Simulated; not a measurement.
# LaIn2Rh (Cmcm): melt, quench and glass, part 2 of 4

Aim: pack the atoms of LaIn2Rh (Cmcm) at random at 1.15 times the crystal's volume, melt them at 2760 K, quench, and relax to a glass.

DFT PBEsol, scalar-relativistic, plane waves, PAW. The steps go on from the part before.

### Step 6. Frames from the trajectory

Positions (Å) and forces (eV/Å):

```xyz
24
Lattice="8.528 0.000 0.000 0.000 8.528 0.000 0.000 0.000 8.528" Properties=species:S:1:pos:R:3:forces:R:3 pbc="T T T" time_fs=90.0 T=2393 dE=4.5257
In    4.426    1.687    6.756    0.641   -0.756    0.682
In    2.006    1.570    2.571    0.783    0.881   -0.808
In    3.976    6.997    4.859    0.430    0.834    0.287
In    3.193    7.538    0.638    0.313    0.459   -0.389
In   -0.278    2.931    8.035   -0.128   -0.067    0.434
In    0.744    5.129    1.044    0.889   -1.264    1.016
In    6.827    0.151    5.011   -1.245    2.706    2.071
In    5.806    6.387    8.137   -1.701    0.036    0.397
In    4.708    4.698    3.279    0.959   -0.425    0.634
In    4.504    2.663    1.230   -0.657   -1.080   -0.654
In    6.335    8.332    1.994   -2.062   -2.298   -1.196
In    1.892    4.378    3.820   -0.446   -0.646   -0.053
La    0.722    7.510    3.223   -0.219   -1.576   -0.029
La    0.040    7.396   -0.677    1.236    2.444    0.344
La    7.691    5.074    6.026   -1.152   -0.787   -1.637
La    7.426    2.256    2.678    1.510    3.220    0.797
La    1.141    1.250    5.737    0.783    0.173    0.157
La    2.799    4.384    7.009    0.168    0.681    0.059
Rh    3.972    2.147    4.245    0.115    0.645   -0.623
Rh    6.749    4.194    1.458   -0.905    0.771   -0.276
Rh    1.870    1.549    8.254    1.423   -0.269    0.249
Rh    6.606    6.487    4.085   -0.162   -2.377   -1.145
Rh    6.746    0.871    8.019   -0.715   -1.177   -0.315
Rh    1.479    6.444    5.590    0.140   -0.127   -0.001
24
Lattice="8.528 0.000 0.000 0.000 8.528 0.000 0.000 0.000 8.528" Properties=species:S:1:pos:R:3:forces:R:3 pbc="T T T" time_fs=180.0 T=2632 dE=5.5808
In    5.064    2.045    6.562   -0.059    0.052    1.133
In    2.432    1.865    2.728   -1.460   -1.999   -2.227
In    3.712    7.032    4.795    0.873    0.162    0.681
In    3.133    7.607    0.740   -0.348    1.230    0.148
In   -0.409    3.134    8.054    0.357   -3.150    1.124
In    0.888    4.888    1.144    0.409    0.181    0.351
In    6.594    0.337    5.196    0.180   -1.017   -0.333
In    5.055    6.078    8.168   -0.855    0.541   -0.044
In    4.770    4.555    3.337    0.158    1.760   -1.370
In    4.410    2.781    0.712    0.649   -0.445    0.610
In    6.246    7.851    1.682   -0.213   -0.277    1.341
In    1.743    4.254    3.705   -0.050    0.593    1.107
La    0.906    7.374    3.392   -1.642    0.664   -1.227
La    0.151    7.468   -0.559   -0.373    0.735    0.599
La    7.152    5.142    6.357   -0.110   -0.264   -2.494
La    7.474    2.784    3.100   -0.049    0.181   -1.324
La    1.210    1.019    5.702    0.353    0.613    0.738
La    2.526    4.121    6.787    0.122    0.692    0.239
Rh    3.971    2.607    4.446   -0.279   -1.468    1.246
Rh    6.507    4.807    1.293    0.623   -0.833    1.016
Rh    1.926    1.499    8.456   -0.135    0.409   -0.134
Rh    6.344    6.224    4.430    0.724    1.146   -0.889
Rh    6.632    0.869    8.210    0.828    0.047   -0.341
Rh    1.176    6.127    5.616    0.297    0.447    0.051
24
Lattice="8.528 0.000 0.000 0.000 8.528 0.000 0.000 0.000 8.528" Properties=species:S:1:pos:R:3:forces:R:3 pbc="T T T" time_fs=270.0 T=3319 dE=5.8848
In    5.363    1.893    6.473    1.464   -0.166    0.638
In    2.745    1.396    2.717   -0.570    0.970    0.990
In    3.591    6.980    4.844    0.091    0.262    0.580
In    2.823    7.780    1.249    0.539   -1.327   -1.892
In   -0.371    2.831    8.329   -2.961   -0.234   -0.301
In    1.016    4.932    0.889    1.185   -0.150    0.083
In    6.692    0.194    4.872   -0.172    1.569    0.533
In    4.529    5.759    7.997   -0.040    0.802    1.201
In    4.669    4.809    3.456   -0.528   -0.932   -0.830
In    4.283    2.414    0.507    1.913    0.259    0.779
In    5.875    7.741    1.631   -1.839    0.707    1.380
In    1.769    4.326    3.705    0.036    0.023   -0.314
La    0.209    7.361    3.191    0.040   -0.252   -1.581
La   -0.122    7.450   -0.508    0.283    0.120    0.378
La    7.138    5.044    6.570    0.390   -1.363   -0.120
La    7.375    3.387    2.957    0.119   -0.656    0.292
La    1.595    0.722    6.040   -0.267    0.178    0.088
La    2.653    3.651    6.577   -1.937    2.612    1.846
Rh    3.566    2.497    4.868    0.825   -0.845   -3.199
Rh    6.867    5.427    1.462    0.068   -0.811   -0.037
Rh    1.805    2.022    8.695    1.420   -1.615    1.064
Rh    6.466    6.229    4.626   -0.327   -0.400   -1.037
Rh    6.784    0.646    8.315   -0.165    1.030   -0.709
Rh    0.676    6.321    5.310    0.434    0.215    0.167
24
Lattice="8.528 0.000 0.000 0.000 8.528 0.000 0.000 0.000 8.528" Properties=species:S:1:pos:R:3:forces:R:3 pbc="T T T" time_fs=360.0 T=3180 dE=7.4350
In    5.952    2.169    6.267   -1.909   -0.036   -0.195
In    2.483    1.102    2.591    1.182    0.600    1.648
In    3.463    6.847    5.005   -0.014    0.252   -0.213
In    2.730    7.204    1.237    0.083   -0.200   -0.971
In   -0.592    2.569    8.171    0.436   -1.391    1.541
In    0.682    5.222    0.412    1.962   -3.199    2.122
In    6.549    0.172    4.801   -0.657    0.154    0.498
In    4.638    6.100    7.941    0.715    0.201    0.230
In    4.693    4.631    3.335   -0.522   -0.220    0.007
In    4.812    2.034    0.729   -1.505    1.443    0.133
In    5.524    7.805    1.984   -0.927    0.490    0.655
In    1.606    4.278    3.655    5.139    0.660    0.168
La    0.033    7.687    2.831    0.698   -0.616   -1.037
La   -0.561    7.230   -0.836   -0.021    3.243   -0.881
La    7.145    4.789    6.464   -0.037    1.127   -0.883
La    7.688    3.632    3.145   -3.943   -1.415   -1.460
La    1.830    1.029    6.310   -0.315   -1.234   -0.105
La    2.770    3.759    6.575    0.294    1.195    0.802
Rh    3.694    2.330    4.585    0.299   -0.023    0.171
Rh    6.648    5.561    1.555    0.721   -1.096   -1.243
Rh    1.829    2.029    8.925   -0.031    0.853   -1.842
Rh    6.774    6.267    4.204   -2.720   -1.415    0.694
Rh    6.353    0.312    8.217   -0.390    0.004   -0.429
Rh    0.635    6.374    4.959    1.461    0.625    0.589
```

### Step 7. The quench, with velocities drawn anew

Input file input.yaml:

```yaml
crystal:
  lattice:
    - [8.5275336134, 0.0, 0.0]
    - [0.0, 8.5275336134, 0.0]
    - [0.0, 0.0, 8.5275336134]
  atoms:
    - { symbol: In, position: [0.6979192495, 0.2544079862, 0.7349587966] }
    - { symbol: In, position: [0.2911482223, 0.1292526411, 0.303872889] }
    - { symbol: In, position: [0.4061055978, 0.8029190761, 0.586895329] }
    - { symbol: In, position: [0.3201564345, 0.8447875912, 0.1450210381] }
    - { symbol: In, position: [0.9305531978, 0.3012903008, 0.9582258949] }
    - { symbol: In, position: [0.0800014397, 0.6123879133, 0.0482951741] }
    - { symbol: In, position: [0.7679991137, 0.0202124173, 0.5629858755] }
    - { symbol: In, position: [0.543922765, 0.7153828553, 0.9311635693] }
    - { symbol: In, position: [0.5503694247, 0.5431142986, 0.3910843357] }
    - { symbol: In, position: [0.5642688956, 0.2385173445, 0.0854296912] }
    - { symbol: In, position: [0.6477312371, 0.9153131954, 0.2326919779] }
    - { symbol: In, position: [0.1883621916, 0.5016982904, 0.4286039317] }
    - { symbol: La, position: [0.0038116037, 0.9014118811, 0.3319476298] }
    - { symbol: La, position: [0.9341769015, 0.8477899143, 0.9019549472] }
    - { symbol: La, position: [0.837843165, 0.5616073528, 0.7580426655] }
    - { symbol: La, position: [0.9015878949, 0.4259275678, 0.3688104929] }
    - { symbol: La, position: [0.2146566927, 0.1207055999, 0.7399774295] }
    - { symbol: La, position: [0.3248527541, 0.440795866, 0.7710663782] }
    - { symbol: Rh, position: [0.4332306551, 0.2732027896, 0.537649245] }
    - { symbol: Rh, position: [0.7795394336, 0.6521457274, 0.1823829413] }
    - { symbol: Rh, position: [0.2145144348, 0.2378802188, 0.0465928618] }
    - { symbol: Rh, position: [0.7943704314, 0.7349000998, 0.4929672144] }
    - { symbol: Rh, position: [0.745025233, 0.0365723815, 0.9635441934] }
    - { symbol: Rh, position: [0.0744726066, 0.7474983667, 0.5814913963] }
basis:
  ecutwfc: 420
kpoints:
  mp_grid: { grid: [1, 1, 1] }
hamiltonian:
  xc: pbesol
scf:
  occupations: { method: gaussian, width: 0.1 }
  convergence: { dr2_threshold: 1.0e-06 }
output:
  forces: true
  stress: true
  eigenvalues: true
md:
  timestep: 3.0
  n_steps: 120
  ensemble: nvt_langevin
  friction: 0.02
  temperature: 2760
  initial_velocities: maxwell_boltzmann
  seed: 649836
  temperature_schedule: [{ n_steps: 120, end_temperature: 300 }]
```

Command:

```bash
dft run input.yaml --threads 8 --pin off --max-ram 14336MiB --backend cpu --events-out ev --progress --plain --runs-dir out
```

What it wrote (excerpt; [...] marks lines left out):

```text
Warning: md: disabling space-group detection — thermal motion breaks the input geometry's symmetry, so no spatial operation reduces the k-mesh or symmetrises the density; time reversal is kept, so that k and −k are solved as one point where they differ and the mesh holds both, and exact [...]
Warning: scf.convergence.dr2_threshold = 1e-6 eV is looser than this run's default, which is 1e-7 eV or tighter. The error in the forces grows as the threshold's square root, so leave the key out unless less accurate forces are enough
Warning: output.stress: scf.convergence.dr2_threshold = 1e-6 eV is looser than the 2.4e-9 eV advised for a printed stress (1e-10 eV for each atom of the cell: 24). What an SCF threshold leaves in a stress goes as its square root, and in the free energy as the threshold itself, and one [...]
Warning: RAYON_NUM_THREADS=8 ignored (pool sized by the plan → 8); use --threads N
[...]
md step     0: t =     0.00 fs  T =  2645.0 K (target 2760.0 K)  F+E_penalty+E_count = -141306.58508095 eV  E_kin = 8.205425 eV  P_inst = 4.9283 GPa  (9 SCF iters)
[...]
md step    10: t =    30.00 fs  T =  2850.1 K (target 2565.2 K)  F+E_penalty+E_count = -141307.22051280 eV  E_kin = 8.841772 eV  P_inst = 5.7884 GPa  (7 SCF iters)
[...]
md step    20: t =    60.00 fs  T =  3161.8 K (target 2360.2 K)  F+E_penalty+E_count = -141307.05704154 eV  E_kin = 9.808610 eV  P_inst = 6.1974 GPa  (7 SCF iters)
[...]
md step    30: t =    90.00 fs  T =  2486.7 K (target 2155.2 K)  F+E_penalty+E_count = -141307.66434021 eV  E_kin = 7.714239 eV  P_inst = 4.5866 GPa  (7 SCF iters)
[...]
md step    39: t =   117.00 fs  T =  1900.8 K (target 1970.8 K)  F+E_penalty+E_count = -141308.99104142 eV  E_kin = 5.896693 eV  P_inst = 2.6652 GPa  (5 SCF iters)
md step    40: t =   120.00 fs  T =  1969.9 K (target 1950.2 K)  F+E_penalty+E_count = -141309.04586106 eV  E_kin = 6.110993 eV  P_inst = 2.6365 GPa  (7 SCF iters)
```

### Step 8. The log goes on: quench from 2760 to 300 K

The log, continued (excerpt; [...] marks lines left out):

```text
md step    41: t =   123.00 fs  T =  1902.5 K (target 1929.8 K)  F+E_penalty+E_count = -141309.08093615 eV  E_kin = 5.902032 eV  P_inst = 2.5388 GPa  (5 SCF iters)
[...]
md step    61: t =   183.00 fs  T =  2039.4 K (target 1519.8 K)  F+E_penalty+E_count = -141308.73851382 eV  E_kin = 6.326608 eV  P_inst = 1.1394 GPa  (5 SCF iters)
[...]
  atom   7  In    -0.13285638     0.08169241     0.83206468
  atom   8  In     0.69824099     0.35968371     0.17226268
[...]
--- Stress (GPa, compression-positive) ---
        0.338209       1.319800       0.011867
        1.319799      -0.896686       1.072676
        0.011866       1.072677      -2.185524
  P = ⅓ Tr σ = -0.9147 GPa (-9.147 kbar)
--- Band table (eV) ---
[...]
--- MD trajectory: 120 steps, t = 0.0 → 360.0 fs ---
  final state: T = 644.2 K   F+E_penalty+E_count = -141311.25196822 eV   E_kin = 1.998503 eV
```

Run time: 3.9 min. Hardware: 8 threads of Arm Neoverse V1, shared host; peak memory 0.86 GiB.

### Step 9. Frames and traces

The trajectory, every 7 steps (energies from step 0); msd is the mean square displacement from the start, the centre of mass held:

```
time (fs)  T (K)  potential energy change (meV/atom)  pressure (GPa)  msd In (Å²)  msd La (Å²)  msd Rh (Å²)
      0.0   2645                                 0.0             4.9        0.000        0.000        0.000
     21.0   2803                               -38.7             5.1        0.025        0.021        0.023
     42.0   3309                               -13.0             6.5        0.087        0.086        0.075
     63.0   3022                               -23.9             6.0        0.180        0.178        0.128
     84.0   2599                               -34.8             5.0        0.266        0.253        0.206
    105.0   2211                               -82.6             3.3        0.307        0.276        0.277
    126.0   1869                              -104.3             2.5        0.311        0.293        0.278
    147.0   1775                               -81.9             2.4        0.294        0.335        0.251
    168.0   1835                               -83.3             1.6        0.287        0.368        0.259
    189.0   2064                               -92.4             1.0        0.300        0.399        0.290
    210.0   1277                               -81.5             0.8        0.347        0.446        0.298
    231.0   1532                               -93.0             0.8        0.383        0.463        0.323
    252.0   1176                               -97.5             0.8        0.403        0.464        0.370
    273.0    976                              -112.9             0.4        0.429        0.436        0.387
    294.0   1070                              -139.4             0.0        0.451        0.400        0.434
    315.0    896                              -148.8             0.1        0.489        0.378        0.490
    336.0    677                              -166.3            -0.1        0.519        0.374        0.581
    357.0    664                              -190.0            -0.5        0.538        0.377        0.647
    360.0    644                              -194.5            -0.6        0.541        0.378        0.655
```

time (fs), T (K) and a bar:
```
      0.0       2645 ####################
     15.0       3229 ##########################
     30.0       2850 ######################
     48.0       3595 ##############################
     63.0       3022 ########################
     78.0       2507 ###################
     93.0       2653 ####################
    111.0       1821 ############
    126.0       1869 #############
    141.0       1634 ##########
    156.0       1736 ###########
    171.0       1881 #############
    189.0       2064 ##############
    204.0       1517 #########
    219.0       1216 ######
    234.0       1541 #########
    249.0       1283 #######
    267.0       1011 ####
    282.0       1006 ####
    297.0       1039 ####
    312.0        899 ###
    330.0        752 #
    345.0        635 
    360.0        644
```

Pair distribution over the second half of the run:

```
r (Å)  g In–In  g In–La  g In–Rh
 0.68     0.00     0.00     0.00
 0.84     0.00     0.00     0.00
 1.00     0.00     0.00     0.00
 1.16     0.00     0.00     0.00
 1.32     0.00     0.00     0.00
 1.48     0.00     0.00     0.00
 1.64     0.00     0.00     0.00
 1.80     0.00     0.00     0.00
 1.96     0.00     0.00     0.00
 2.12     0.00     0.00     0.00
 2.28     0.00     0.00     0.08
 2.44     0.16     0.00     1.06
 2.60     0.88     0.03     2.86
 2.76     1.80     0.16     3.00
 2.92     2.53     0.41     2.45
 3.08     1.98     0.97     1.29
 3.24     1.37     2.63     1.16
 3.40     1.48     3.10     0.63
 3.56     1.92     1.98     0.60
 3.72     1.26     1.30     0.45
 3.88     0.65     1.01     0.42
 4.04     0.56     1.06     0.43
 4.20     0.48     0.68     0.73
```

First peaks of g(r) (not always the tallest), and, where a minimum follows, the mean number of second-named atoms round a first-named one up to the next minimum:

```
 pair  peak (Å)  height  minimum (Å)  neighbours
In–In      2.92     2.5            -           -
In–La      3.40     3.1            -           -
In–Rh      2.68     3.2         3.80         2.3
```

### Step 10. Snapshots as a file

Positions (Å) and forces (eV/Å):

```xyz
24
Lattice="8.528 0.000 0.000 0.000 8.528 0.000 0.000 0.000 8.528" Properties=species:S:1:pos:R:3:forces:R:3 pbc="T T T" time_fs=90.0 T=2487 dE=-1.0793
In    6.286    2.159    6.305   -0.674   -0.341   -1.492
In    2.606    0.978    2.828    1.154    0.729    0.409
In    3.089    6.814    5.315    1.826    1.121   -0.467
In    2.752    7.243    0.775    0.430    0.656    0.024
In    7.750    2.388    8.417    1.188    0.802    1.748
In    1.146    4.628    0.700   -1.315    0.007    0.284
In    6.352   -0.397    5.161    0.036    5.264    1.748
In    4.933    6.698    7.825    0.496   -1.452   -0.778
In    4.748    4.145    3.465   -0.574   -0.490    0.130
In    4.802    2.400    0.493   -0.182   -0.270    0.314
In    5.434    7.657    2.302   -0.058    0.530   -0.422
In    2.271    4.340    3.245   -2.706    0.158    0.916
La    0.190    7.422    2.741   -1.550   -0.050   -1.009
La    8.642    7.537    7.537   -0.526    0.144    1.650
La    7.480    5.170    6.294   -1.316   -2.444    1.859
La    7.492    3.626    3.065    3.300   -2.093    1.045
La    1.406    1.449    6.180    0.158   -0.525   -1.621
La    2.840    4.070    6.797    1.571    0.277   -1.754
Rh    3.949    2.266    5.124   -0.937   -0.114   -0.544
Rh    6.523    5.175    1.695   -0.282    0.929   -1.593
Rh    2.042    2.020   -0.043   -0.371   -0.027    1.123
Rh    6.209    5.983    4.395    0.074   -2.621   -1.653
Rh    6.530    0.024    8.480    0.689    0.100   -0.083
Rh    0.658    6.411    4.809   -0.430   -0.290    0.169
24
Lattice="8.528 0.000 0.000 0.000 8.528 0.000 0.000 0.000 8.528" Properties=species:S:1:pos:R:3:forces:R:3 pbc="T T T" time_fs=180.0 T=2061 dE=-2.1213
In    6.365    2.080    6.444   -0.200   -1.181    0.750
In    2.594    1.054    2.989    0.441    0.131   -0.694
In    3.574    6.778    5.201   -0.804    1.138   -1.014
In    2.365    6.848    0.708    2.175    0.740   -0.132
In    8.073    2.247    8.662   -1.889   -1.269    0.316
In    0.909    4.435    0.685    0.311    0.775   -0.099
In    6.192   -0.019    5.173    0.282   -1.938   -0.822
In    4.944    6.551    7.721    0.758    0.543    0.958
In    4.611    4.368    2.990    0.431   -0.465   -0.214
In    4.911    1.878    0.571   -1.790    1.415    0.034
In    5.329    8.000    2.558   -0.390   -0.602   -0.663
In    1.938    4.668    3.436   -0.018   -0.683    0.503
La   -0.087    7.063    2.593   -1.193    1.032    0.459
La    8.575    7.625    7.376   -1.070   -0.813    0.283
La    7.231    4.606    6.644    1.148    3.217   -0.344
La    7.601    3.257    3.149   -0.819    0.089    0.430
La    1.362    1.482    5.899    0.077   -0.603    0.423
La    3.242    4.097    6.564   -0.507   -0.387    0.882
Rh    4.054    2.311    5.214   -0.386   -0.016   -1.490
Rh    6.504    5.474    1.195    0.387    0.043    0.332
Rh    1.991    1.956    0.198    1.681   -0.138   -0.521
Rh    6.161    5.929    4.409    0.624    0.361    0.293
Rh    6.565    0.025    8.810    0.862   -1.624   -0.202
Rh    0.618    6.410    5.020   -0.110    0.236    0.531
24
Lattice="8.528 0.000 0.000 0.000 8.528 0.000 0.000 0.000 8.528" Properties=species:S:1:pos:R:3:forces:R:3 pbc="T T T" time_fs=270.0 T=928 dE=-2.6332
In    6.447    1.937    6.449   -0.427    0.629    1.011
In    2.600    1.170    3.090   -0.600    0.441   -0.059
In    3.718    6.882    5.177   -0.797   -0.381   -0.114
In    2.526    6.823    0.880   -0.242    0.698   -0.186
In    8.040    1.931    8.891   -0.902    0.496    0.646
In    0.793    4.487    0.791    0.815   -0.451   -0.005
In    6.291   -0.113    5.004   -0.016   -1.341   -0.605
In    4.888    6.790    7.951   -1.695   -2.227   -1.626
In    4.541    4.501    2.466    1.321   -0.206    0.089
In    4.539    1.637    0.590    0.830    0.787   -0.920
In    4.949    8.107    2.538    0.463   -0.875    0.273
In    1.939    4.551    3.449    0.037   -0.054    1.575
La   -0.317    7.219    2.704    0.391    0.104    0.385
La    8.367    7.588    7.373    0.895   -0.290    0.264
La    7.308    4.771    7.081   -0.554   -0.970   -1.764
La    7.643    3.142    3.448   -1.372    0.748   -0.202
La    1.340    1.444    6.067    0.730    0.119    0.255
La    3.585    3.876    6.685   -0.866    0.730    0.298
Rh    4.320    2.677    4.732    0.220    0.307   -0.319
Rh    6.815    5.619    1.196   -0.384   -0.458   -0.240
Rh    2.019    1.504    0.219   -0.391   -0.406   -0.836
Rh    6.264    5.756    4.175    0.057    0.328    0.989
Rh    6.410   -0.252    8.904    2.101    2.457    1.375
Rh    0.741    6.416    5.472    0.384   -0.187   -0.284
24
Lattice="8.528 0.000 0.000 0.000 8.528 0.000 0.000 0.000 8.528" Properties=species:S:1:pos:R:3:forces:R:3 pbc="T T T" time_fs=360.0 T=644 dE=-4.6669
In    6.479    1.882    6.576   -0.535   -1.248    0.136
In    2.565    1.419    3.060   -0.118    0.000   -0.430
In    3.716    6.769    5.008   -1.026   -0.085    0.192
In    2.671    6.903    0.797   -0.451    0.463   -0.126
In    7.953    1.979    9.308    0.380    1.295   -0.579
In    1.123    4.370    0.805   -0.249    0.097   -0.234
In    6.298   -0.221    4.940   -0.133    0.082    0.832
In    4.998    6.718    7.842    0.698    0.360    0.172
In    4.803    4.579    2.410   -0.311   -0.263   -0.960
In    4.427    1.628    0.287    0.294   -0.171    0.252
In    4.965    8.062    2.531   -0.283   -0.240    0.032
In    2.025    4.426    3.705   -0.206   -0.143    0.759
La   -0.098    7.378    2.897    0.324   -0.842   -0.591
La    8.405    7.551    7.438    0.041   -0.151    0.316
La    7.186    4.632    6.935    1.469   -0.185   -0.666
La    7.453    3.258    3.520   -0.177    0.630    0.551
La    1.763    1.622    6.255   -0.129   -0.149   -0.535
La    3.713    3.963    6.791   -0.746    1.766   -0.142
Rh    4.275    2.897    4.511    0.328   -0.141    0.864
Rh    7.029    5.420    1.001   -0.350    0.749   -0.033
Rh    1.784    1.056    0.061    0.429   -0.305    0.475
Rh    6.142    5.615    4.409    0.658    0.436    0.805
Rh    6.483    0.013    9.125   -0.036   -1.489   -0.741
Rh    0.834    6.411    5.480    0.128   -0.464   -0.350
```

[end of part 2 of 4]
